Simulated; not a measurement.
**NbN: stress in a strained cell**

NbN is deformed so: equal xy, yz and zx engineering shear strains of +2 %. What stress and forces result, by LAPW, PAW and all-electron datasets made for the crystal?

Computed with an electronic-structure code (DFT PBE, scalar-relativistic, unless a step's input says otherwise).

### Step 1. Starting point

The structure is cubic, space group Fm-3m (No. 225). Conventional cell: a = 4.389 Å, b = 4.389 Å, c = 4.389 Å, α = 90.00°, β = 90.00°, γ = 90.00°. Around Nb (site symmetry m-3m) lie 6 N at 2.19 Å. Around N (site symmetry m-3m) lie 6 Nb at 2.19 Å.

Structure file:

```
CELL_PARAMETERS angstrom
0.00000 2.19450 2.19450
2.19450 0.00000 2.19450
2.19450 2.19450 0.00000
ATOMIC_POSITIONS crystal
Nb 0.50000 0.50000 0.50000
N 0.00000 0.00000 0.00000
```

Atoms are numbered in the order of the input: Nb1, N2.

### Step 2. After the deformation

Space group Fm-3m before, R-3m after.

### Step 3. LAPW, all electrons

File input.yaml:

```yaml
crystal:
  lattice:
    - [0.04389, 2.216445, 2.216445]
    - [2.216445, 0.04389, 2.216445]
    - [2.216445, 2.216445, 0.04389]
  atoms:
    - { symbol: Nb, position: [0.5, 0.5, 0.5] }
    - { symbol: "N", position: [0.0, 0.0, 0.0] }
kpoints:
  mp_grid: { grid: [13, 13, 13] }
  band_path:
    path:
      - [0.0, 0.0, 0.0]
      - [0.5, 0.5, 0.5]
      - [0.2451701269, 0.5, 0.7548298731]
      - [-0.2451701269, 0.2451701269, 0.5]
      - [0.0, 0.0, 0.5]
      - [0.0, 0.0, 0.0]
      - [-0.3725850634, 0.0, 0.3725850634]
      - [0.0, 0.3725850634, 0.6274149366]
      - [0.0, 0.5, 0.5]
    npoints: 5
scf:
  occupations: { method: fermi_dirac, width: 0.08 }
hamiltonian:
  xc: pbe
  pseudopotentials: { kind: all_electron, lapw: { basis_error: 0.00025 } }
output:
  forces: true
  stress: true
  eigenvalues: true
```

Run with:

```bash
$ dft run input.yaml --threads 1 --pin off --max-ram 3072MiB --backend cpu --events-out ev --progress --plain --runs-dir out
```

What it wrote:

```text
LAPW: plane waves up to 9.785 Å⁻¹, error target 2.5e-4 eV per atom; small_component_spin mean_spin; N in spheres of 1.003 Å, 7 of its electrons in bands, Dirac shells []; Nb in spheres of 1.192 Å, 31 of its electrons in bands, Dirac shells []
Engine: dft
Pseudopotentials: kind: all_electron
Pseudopotential: Nb, LAPW, valence charge 31, Koelling and Harmon's equation, gaussian nucleus
Pseudopotential: N, LAPW, valence charge 7, Koelling and Harmon's equation, gaussian nucleus
Functional definition: PBE
  parameter kappa = 0.804
  parameter beta = 0.06672455060314922
  exchange = pbe_x(kappa = kappa, mu = beta*pi^2/3)
  correlation = pbe_c(beta = beta)
Crystal: 2 atoms, lattice volume = 21.130 Å³
Basis set: ecut = 364.81650060425244 eV, 333 PW (Γ), exchange–correlation at level 2
Bands: 23, of which v1, the nominal top of the filled ones, is band 19 counted from 1 (18 counted from 0)
Symmetry: 12 space group operations
Space group: R-3m (ITA 166), of the structure as read, at distance tolerance 2.8e-5 Å
k-points: 231 of 2197
Non-local potential: Nb, projectors of the file, none
Non-local potential: N, projectors of the file, none
Initial density: superposition of atomic densities (chi_scale 0.1, normalization cell, long waves kept (reshape's long-wave potential 0.00 eV rms))
Initial wavefunctions: plane waves of lowest kinetic energy (no species holds an atomic orbital)
Functional: x = pbe(κ = 0.804, μ = 0.2195149727645171), c = pbe(β = 0.06672455060314922)
iter 1 solved again at ethr=1.88e-2 eV; its pass at ethr=1.00e-1 eV (dr2=7.15e0 eV) is discarded
SCF iter   1: F=—  HF=-105441.179431 eV  |F-HF|=—  |Δ(HF+E_count)|=         —  Δρ=1.66e-1  dr2=7.14e0  ethr=1.88e-2  ⟨swp⟩=2.0  Hψ=64186  notcnv=0
automatic band count: the SCF goes on with 27 bands, as 23 were too few: the levels above may hold too much charge
preconditioner: auto → Kerker (q_TF=auto, 3.009 Å⁻¹)  [metal: Δε(μ)=0.015 eV  Ē_g=24.830 eV  σ=0.080 eV  W_gap=0.05  n_scr=14 (ndim 8)  ℏωp=32.3 eV  f_vac=0.000  D(μ)=0.78/eV (n_scr^D=8)]
iter 2 solved again at ethr=3.31e-4 eV; its pass at ethr=1.88e-2 eV (dr2=1.26e-1 eV) is discarded
SCF iter   2: F=—  HF=-105437.925802 eV  |F-HF|=—  |Δ(HF+E_count)|=    3.25e0  Δρ=2.75e-2  dr2=1.26e-1  ethr=3.31e-4  ⟨swp⟩=2.1  Hψ=30352  notcnv=0
SCF iter   3: F=—  HF=-105437.851031 eV  |F-HF|=—  |Δ(HF+E_count)|=   7.48e-2  Δρ=4.21e-2  dr2=5.24e-1  ethr=3.31e-4  ⟨swp⟩=2.5  Hψ=19329  notcnv=0
SCF iter   4: F=—  HF=-105437.783383 eV  |F-HF|=—  |Δ(HF+E_count)|=         —  Δρ=7.94e-3  dr2=4.86e-3  ethr=3.31e-4  ⟨swp⟩=2.0  Hψ=18374  notcnv=0
the basis was enlarged: its passes take 532.1 KiB over the memory plan, 1 of 1 planned eigensolver slots
SCF iter   5: F=—  HF=-105437.778279 eV  |F-HF|=—  |Δ(HF+E_count)|=   5.10e-3  Δρ=3.26e-3  dr2=2.78e-3  ethr=1.28e-5  ⟨swp⟩=2.5  Hψ=17617  notcnv=0
SCF iter   6: F=—  HF=-105437.777119 eV  |F-HF|=—  |Δ(HF+E_count)|=   1.16e-3  Δρ=1.63e-3  dr2=8.05e-4  ethr=7.30e-6  ⟨swp⟩=2.0  Hψ=17447  notcnv=0
SCF iter   7: F=—  HF=-105437.776967 eV  |F-HF|=—  |Δ(HF+E_count)|=   1.52e-4  Δρ=2.95e-4  dr2=1.34e-5  ethr=2.12e-6  ⟨swp⟩=2.0  Hψ=17446  notcnv=0
SCF iter   8: F=—  HF=-105437.776967 eV  |F-HF|=—  |Δ(HF+E_count)|=   5.19e-7  Δρ=8.98e-5  dr2=1.98e-6  ethr=3.53e-8  ⟨swp⟩=2.0  Hψ=17448  notcnv=0
SCF iter   9: F=—  HF=-105437.776966 eV  |F-HF|=—  |Δ(HF+E_count)|=   5.05e-7  Δρ=4.84e-5  dr2=6.47e-7  ethr=5.22e-9  ⟨swp⟩=2.0  Hψ=17446  notcnv=0
SCF iter  10: F=-105437.776966 eV  HF=-105437.776966 eV  |F-HF|=3.70e-8  |Δ(HF+E_count)|=   2.13e-7  Δρ=1.19e-5  dr2=3.97e-8  ethr=1.70e-9  ⟨swp⟩=2.0  Hψ=17447  notcnv=0
SCF 1 converged in 10 iterations: F = -105437.776966 eV  dr2 = 3.97e-8
NSCF: frozen V_eff on 41 k-points
SCF converged after 10 iterations
Free energy (F): -105437.776966 eV
Harris-Foulkes:  -105437.776966 eV  (|F-HF|=3.70e-8)
Internal energy: -105437.758769 eV  (E = F + TS)
E sigma→0 (E₀):  -105437.767868 eV
Entropy (-TS):   -0.018196 eV (-9.098 meV/atom)
Fermi energy:    22.547648 eV
--- Per-component energies (eV) ---
  E_band       = -5161.485875
  E_kinetic    = 109031.272982
  E_xc         = -3429.136801
  E_electrostatic = -211039.894951  (all electrons and nuclei)
  E_smearing   = -0.018196  (= −TS)
  E_closure    = 0.000000  (closes the sum)
  E_atoms      = -105417.290638  (free atoms, spherical and without spin; not in F)
  Σ components = -105437.776966   (vs F -105437.776966, Δ=0.00e0)
  Basis errors (estimates in eV, not in F): energy 9.7e-5 per atom: plane waves 8.7e-5 (4.7e-5 summed), levels above the bands 4.3e-90, relativity 1.1e-8, radial functions 1.0e-5, core shells 4.6e-13; eigenvalues (radial functions only) 1.0e-5; not estimated: angular momenta, meshes, grids; target (lapw.basis_error) 2.5e-4; muffin-tin radii N 1.003 Å, Nb 1.192 Å
--- Forces (eV/Å), atoms counted from 1 ---
  atom   1  Nb     0.00000000     0.00000000     0.00000000
  atom   2  N      0.00000000     0.00000000     0.00000000
  max |Σ_I F_I| component: 9.99e-30 eV/Å
--- Stress (GPa, compression-positive) ---
        7.200959      -1.720450      -1.720450
       -1.720450       7.200959      -1.720450
       -1.720450      -1.720450       7.200959
  P = ⅓ Tr σ = 7.2010 GPa (72.010 kbar)
--- Band table (eV; the first three rows and the last of 231) ---
  k-point 0: bands = ["-414.1026", "-355.4802", "-321.9870", "-321.9840", "-321.9840", "-171.5823", "-171.5823", "-171.5629", "-171.5612", "-171.5612", "-33.8202", "-9.5258", "-9.4550", "-9.4550", "4.9287", "19.1063", "19.2748", "19.2748", "20.2615", "20.6744", "20.6744", "22.4361", "22.4361", "25.8486", "31.9485", "45.0210", "45.3891"]
  k-point 1: bands = ["-414.1026", "-355.4802", "-321.9870", "-321.9840", "-321.9840", "-171.5823", "-171.5823", "-171.5629", "-171.5612", "-171.5612", "-33.8121", "-9.5470", "-9.5068", "-9.4616", "5.0597", "18.5577", "18.6192", "18.7671", "20.5117", "20.8698", "20.9776", "23.0363", "23.0412", "26.2068", "32.3536", "44.0897", "44.3168"]
  k-point 2: bands = ["-414.1026", "-355.4802", "-321.9870", "-321.9840", "-321.9840", "-171.5823", "-171.5823", "-171.5629", "-171.5612", "-171.5612", "-33.7894", "-9.7163", "-9.5354", "-9.4800", "5.4269", "17.3708", "17.6393", "17.8572", "21.0026", "21.3369", "21.4075", "24.3340", "24.3420", "27.0752", "33.3964", "42.0217", "42.5565"]
  k-point 230: bands = ["-414.1026", "-355.4802", "-321.9870", "-321.9840", "-321.9840", "-171.5823", "-171.5823", "-171.5629", "-171.5612", "-171.5612", "-33.6926", "-10.5188", "-9.5806", "-9.5427", "7.3236", "13.5882", "15.7212", "15.7582", "23.6269", "23.8650", "24.2917", "27.5772", "29.1248", "29.1765", "34.9836", "35.3154", "35.5069"]
```

It took 54 s on 1 thread of Intel Xeon Platinum 8488C (Sapphire Rapids), shared host; peak memory 0.93 GiB.

In short: pressure 7.20 GPa; no gap.

### Step 4. PAW with frozen cores

File input.yaml:

```yaml
crystal:
  lattice:
    - [0.04389, 2.216445, 2.216445]
    - [2.216445, 0.04389, 2.216445]
    - [2.216445, 2.216445, 0.04389]
  atoms:
    - { symbol: Nb, position: [0.5, 0.5, 0.5] }
    - { symbol: "N", position: [0.0, 0.0, 0.0] }
kpoints:
  mp_grid: { grid: [13, 13, 13] }
scf:
  occupations: { method: fermi_dirac, width: 0.08 }
hamiltonian:
  xc: pbe
  pseudopotentials: { kind: paw }
output:
  forces: true
  stress: true
  eigenvalues: true
  efg: { contact_densities: true }
  write_density: true
  write_potential: true
  elf: true
  volumetric_format: npy
```

Run with:

```bash
$ dft run input.yaml --threads 1 --pin off --max-ram 3072MiB --backend cpu --events-out ev --progress --plain --runs-dir out
```

What it wrote:

```text
Nb: output.efg is read without spin–orbit coupling, which moves field gradients at and beside such atoms by some per cent and up to a factor of two; PAW files take it under magnetization.noncollinear and magnetization.spin_orbit
[... 1 set-up line as earlier in the session ...]
Pseudopotentials: kind: paw
Pseudopotential: Nb, paw, valence charge 13, recommended cutoff 420 eV (normal)
Pseudopotential: N, paw, valence charge 5, recommended cutoff 420 eV (normal)
[... 5 set-up lines as earlier in the session ...]
Crystal: 2 atoms, lattice volume = 21.130 Å³
Basis set: ecut = 420 eV, 411 PW (Γ), exchange–correlation on 48×48×48 points (8 copies of the dense FFT grid, shifted against one another)
Bands: 13, of which v1, the nominal top of the filled ones, is band 9 counted from 1 (8 counted from 0)
[... 2 set-up lines as earlier in the session ...]
k-points: 231 of 2197
Non-local potential: Nb, projectors of the file, l = 0: 3, l = 1: 2, l = 2: 2, l = 3: 1
Non-local potential: N, projectors of the file, l = 0: 2, l = 1: 2, l = 2: 1
PAW form: soft (Blöchl's): semilocal exchange-correlation on the pseudo side does not see the compensation charge
PAW one-centre angular grid: Nb, 590 points (default); XC on 64 Gauss nodes
PAW one-centre angular grid: N, 110 points (default); XC on 64 Gauss nodes
Initial density: superposition of atomic densities (neutral atoms: chi_scale 0, normalization atom), corrected by the library's trained network
Initial wavefunctions: pseudopotential atomic-orbital guess
[... 1 set-up line as earlier in the session ...]
SCF iter   1: F=—  HF=-4938.206337 eV  |F-HF|=—  |Δ(HF+E_count)|=         —  Δρ=2.18e-3  dr2=5.10e-4  ethr=1.77e-3  ⟨swp⟩=5.1  Hψ=34850  notcnv=0  defer=12
automatic band count: the SCF goes on with 17 bands, as 13 were too few: the levels above may hold too much charge
preconditioner: auto → none  [metal: Δε(μ)=0.008 eV  Ē_g=15.065 eV  σ=0.080 eV  W_gap=0.03  n_scr=8 (ndim 8)  ℏωp=25.5 eV  f_vac=0.000  D(μ)=0.85/eV (n_scr^D=8)  sad-step TF]
SCF iter   2: F=—  HF=-4938.206388 eV  |F-HF|=—  |Δ(HF+E_count)|=   5.10e-5  Δρ=1.28e-3  dr2=1.99e-4  ethr=2.84e-6  ⟨swp⟩=2.3  Hψ=7092  notcnv=0  defer=28
SCF iter   3: F=—  HF=-4938.206467 eV  |F-HF|=—  |Δ(HF+E_count)|=   7.96e-5  Δρ=1.98e-4  dr2=7.77e-6  ethr=1.10e-6  ⟨swp⟩=2.5  Hψ=4702  notcnv=0  defer=28
SCF iter   4: F=—  HF=-4938.206463 eV  |F-HF|=—  |Δ(HF+E_count)|=   4.33e-6  Δρ=4.45e-5  dr2=1.05e-7  ethr=4.32e-8  ⟨swp⟩=2.4  Hψ=5215  notcnv=0  defer=28
iter 5 did not close the SCF: its close was put off for the readings that it lacked (scf_convergence_deferred on its scf_iter line)
SCF iter   5: F=-4938.206463 eV  HF=-4938.206463 eV  |F-HF|=3.93e-9  |Δ(HF+E_count)|=   3.01e-7  Δρ=7.60e-6  dr2=6.56e-9  ethr=5.85e-10  ⟨swp⟩=2.2  Hψ=4897  notcnv=0  defer=28
SCF iter   6: F=-4938.206463 eV  HF=-4938.206463 eV  |F-HF|=5.52e-10  |Δ(HF+E_count)|=  9.15e-10  Δρ=2.40e-6  dr2=7.31e-10  ethr=3.64e-11  ⟨swp⟩=7.1  Hψ=19530  notcnv=0
SCF 1 converged in 6 iterations: F = -4938.206463 eV  dr2 = 7.31e-10
SCF converged after 6 iterations
Free energy (F): -4938.206463 eV
Harris-Foulkes:  -4938.206463 eV  (|F-HF|=5.52e-10)
Internal energy: -4938.188236 eV  (E = F + TS)
E sigma→0 (E₀):  -4938.197350 eV
Entropy (-TS):   -0.018227 eV (-9.113 meV/atom)
Fermi energy:    20.661870 eV
--- Per-component energies (eV) ---
  E_band       = -8.647230
  E_kinetic    = 529.334559
  E_local      = -720.057207  (includes V_loc(G=0)·N_el)
  E_nonlocal   = 163.825749
  E_hartree    = 218.007364
  E_xc         = -237.488006
  E_vxc        = -291.959701  (∫ρ·V_xc dr)
  E_paw        = -3200.132317  (= ΣΔE_a)
  E_vpaw       = -125.805116  (= ΣTr[D̂ρ^β])
  E_aug_tail   = 0.000101  (compensation charges beyond the density's cutoff)
  E_ewald      = -1691.678479
  E_smearing   = -0.018227  (= −TS)
  E_closure    = 0.000000  (closes the sum)
  Σ components = -4938.206463   (vs F -4938.206463, Δ=0.00e0)
--- Forces (eV/Å), atoms counted from 1 ---
  atom   1  Nb     0.00000000     0.00000000    -0.00000000
  atom   2  N      0.00000000     0.00000000    -0.00000000
  max |Σ_I F_I| component: 8.41e-30 eV/Å
--- Stress (GPa, compression-positive) ---
        7.240968      -1.705870      -1.705870
       -1.705870       7.240968      -1.705870
       -1.705870      -1.705870       7.240968
  P = ⅓ Tr σ = 7.2410 GPa (72.410 kbar)
--- PAW observables at the nuclei: V_zz in 10²¹ V/m², potentials from the cell's mean, atoms counted from 1 ---
  atom   1  Nb V_zz =    +0.082257   η = 0.0000   by run symmetry: allowed
            electrostatic potential = -6145.616166 V   contact ρ = 540902.623506 e/Å³
  atom   2  N  V_zz =    +0.155224   η = 0.0000   by run symmetry: allowed
            electrostatic potential = -526.313328 V   contact ρ = 1414.458926 e/Å³
--- Band table (eV; the first three rows and the last of 231) ---
  k-point 0: bands = ["-35.7039", "-11.4118", "-11.3409", "-11.3409", "3.0402", "17.2220", "17.3896", "17.3896", "18.3781", "18.7907", "18.7907", "20.5547", "20.5547", "23.9503", "30.0558", "43.1338", "43.5011"]
  k-point 1: bands = ["-35.6957", "-11.4329", "-11.3927", "-11.3475", "3.1714", "16.6730", "16.7344", "16.8822", "18.6281", "18.9860", "19.0937", "21.1544", "21.1592", "24.3090", "30.4607", "42.2007", "42.4294"]
  k-point 2: bands = ["-35.6730", "-11.6023", "-11.4211", "-11.3657", "3.5389", "15.4857", "15.7547", "15.9721", "19.1186", "19.4527", "19.5234", "22.4509", "22.4592", "25.1786", "31.5038", "40.1307", "40.6687"]
  k-point 230: bands = ["-35.5760", "-12.4048", "-11.4658", "-11.4278", "5.4374", "11.7023", "13.8341", "13.8712", "21.7384", "21.9760", "22.4020", "25.6918", "27.2373", "27.2872", "33.0978", "33.4323", "33.6278"]
```

Wall time 6.5 s (1 thread of Intel Xeon Platinum 8488C (Sapphire Rapids), shared host); peak memory 0.44 GiB.

In short: pressure 7.24 GPa; no gap; Vzz Nb1 0.08 (η = 0.00), N2 0.16 (η = 0.00) (10²¹ V/m²).

The fields are shown in the conventional cell of this run's space group, carried over from its grid by interpolation.

Density in a lattice plane of the grid's cell (edges 3.07 and 7.75 Å, at 0.000 of the third edge), which holds Nb and N.

Ten even steps from ' ' (0.15 e/Å³) to '@' (5.13 e/Å³):
```
++==..          ..==
....              ..
        ......      
        ......      
                    
                    
                    
--::..          ..::
@@%%==..      ..==%%
%%@@**..      ..**@@
@@%%==..      ..==%%
--::..          ..::
                    
                    
                    
        ......      
        ......      
....              ..
++==..          ..==
****::          ::**
```
Columns run along the first of these edges and rows up along the second, over one cell in 10 and 20 even steps from the bottom left corner. Atoms in the plane (fractional): Nb at (1.00, 0.50), N at (0.00, 0.00).

ELF in the same plane.

Ten even steps from ' ' (0.01) to '@' (0.79):
```
##@@@@++::..::++@@@@
@@%%++::::--::::++%%
==--::::==**==::::--
::::..::------::..::
::::::::::..::::::::
..::--==******==--::
::..::==##%%##==::..
%%**--::==**==::--**
%%@@%%--::--::--%%@@
  **@@++::::::++@@**
%%@@%%--::--::--%%@@
%%**--::==**==::--**
::..::==##%%##==::..
..::--==******==--::
::::::::::..::::::::
::::..::------::..::
==--::::==**==::::--
@@%%++::::--::::++%%
##@@@@++::..::++@@@@
  ++@@##--::--##@@++
```
Columns run along the first of these edges and rows up along the second, over one cell in 10 and 20 even steps from the bottom left corner. Atoms in the plane (fractional): Nb at (1.00, 0.50), N at (0.00, 0.00).

Both are smooth fields of the valence electrons: close to the nuclei they are not physical.

Maxima of ELF outside the ion cores: 0.80 in the shell around N, 0.6 Å from N.

(Continued in part 2 of 2.)
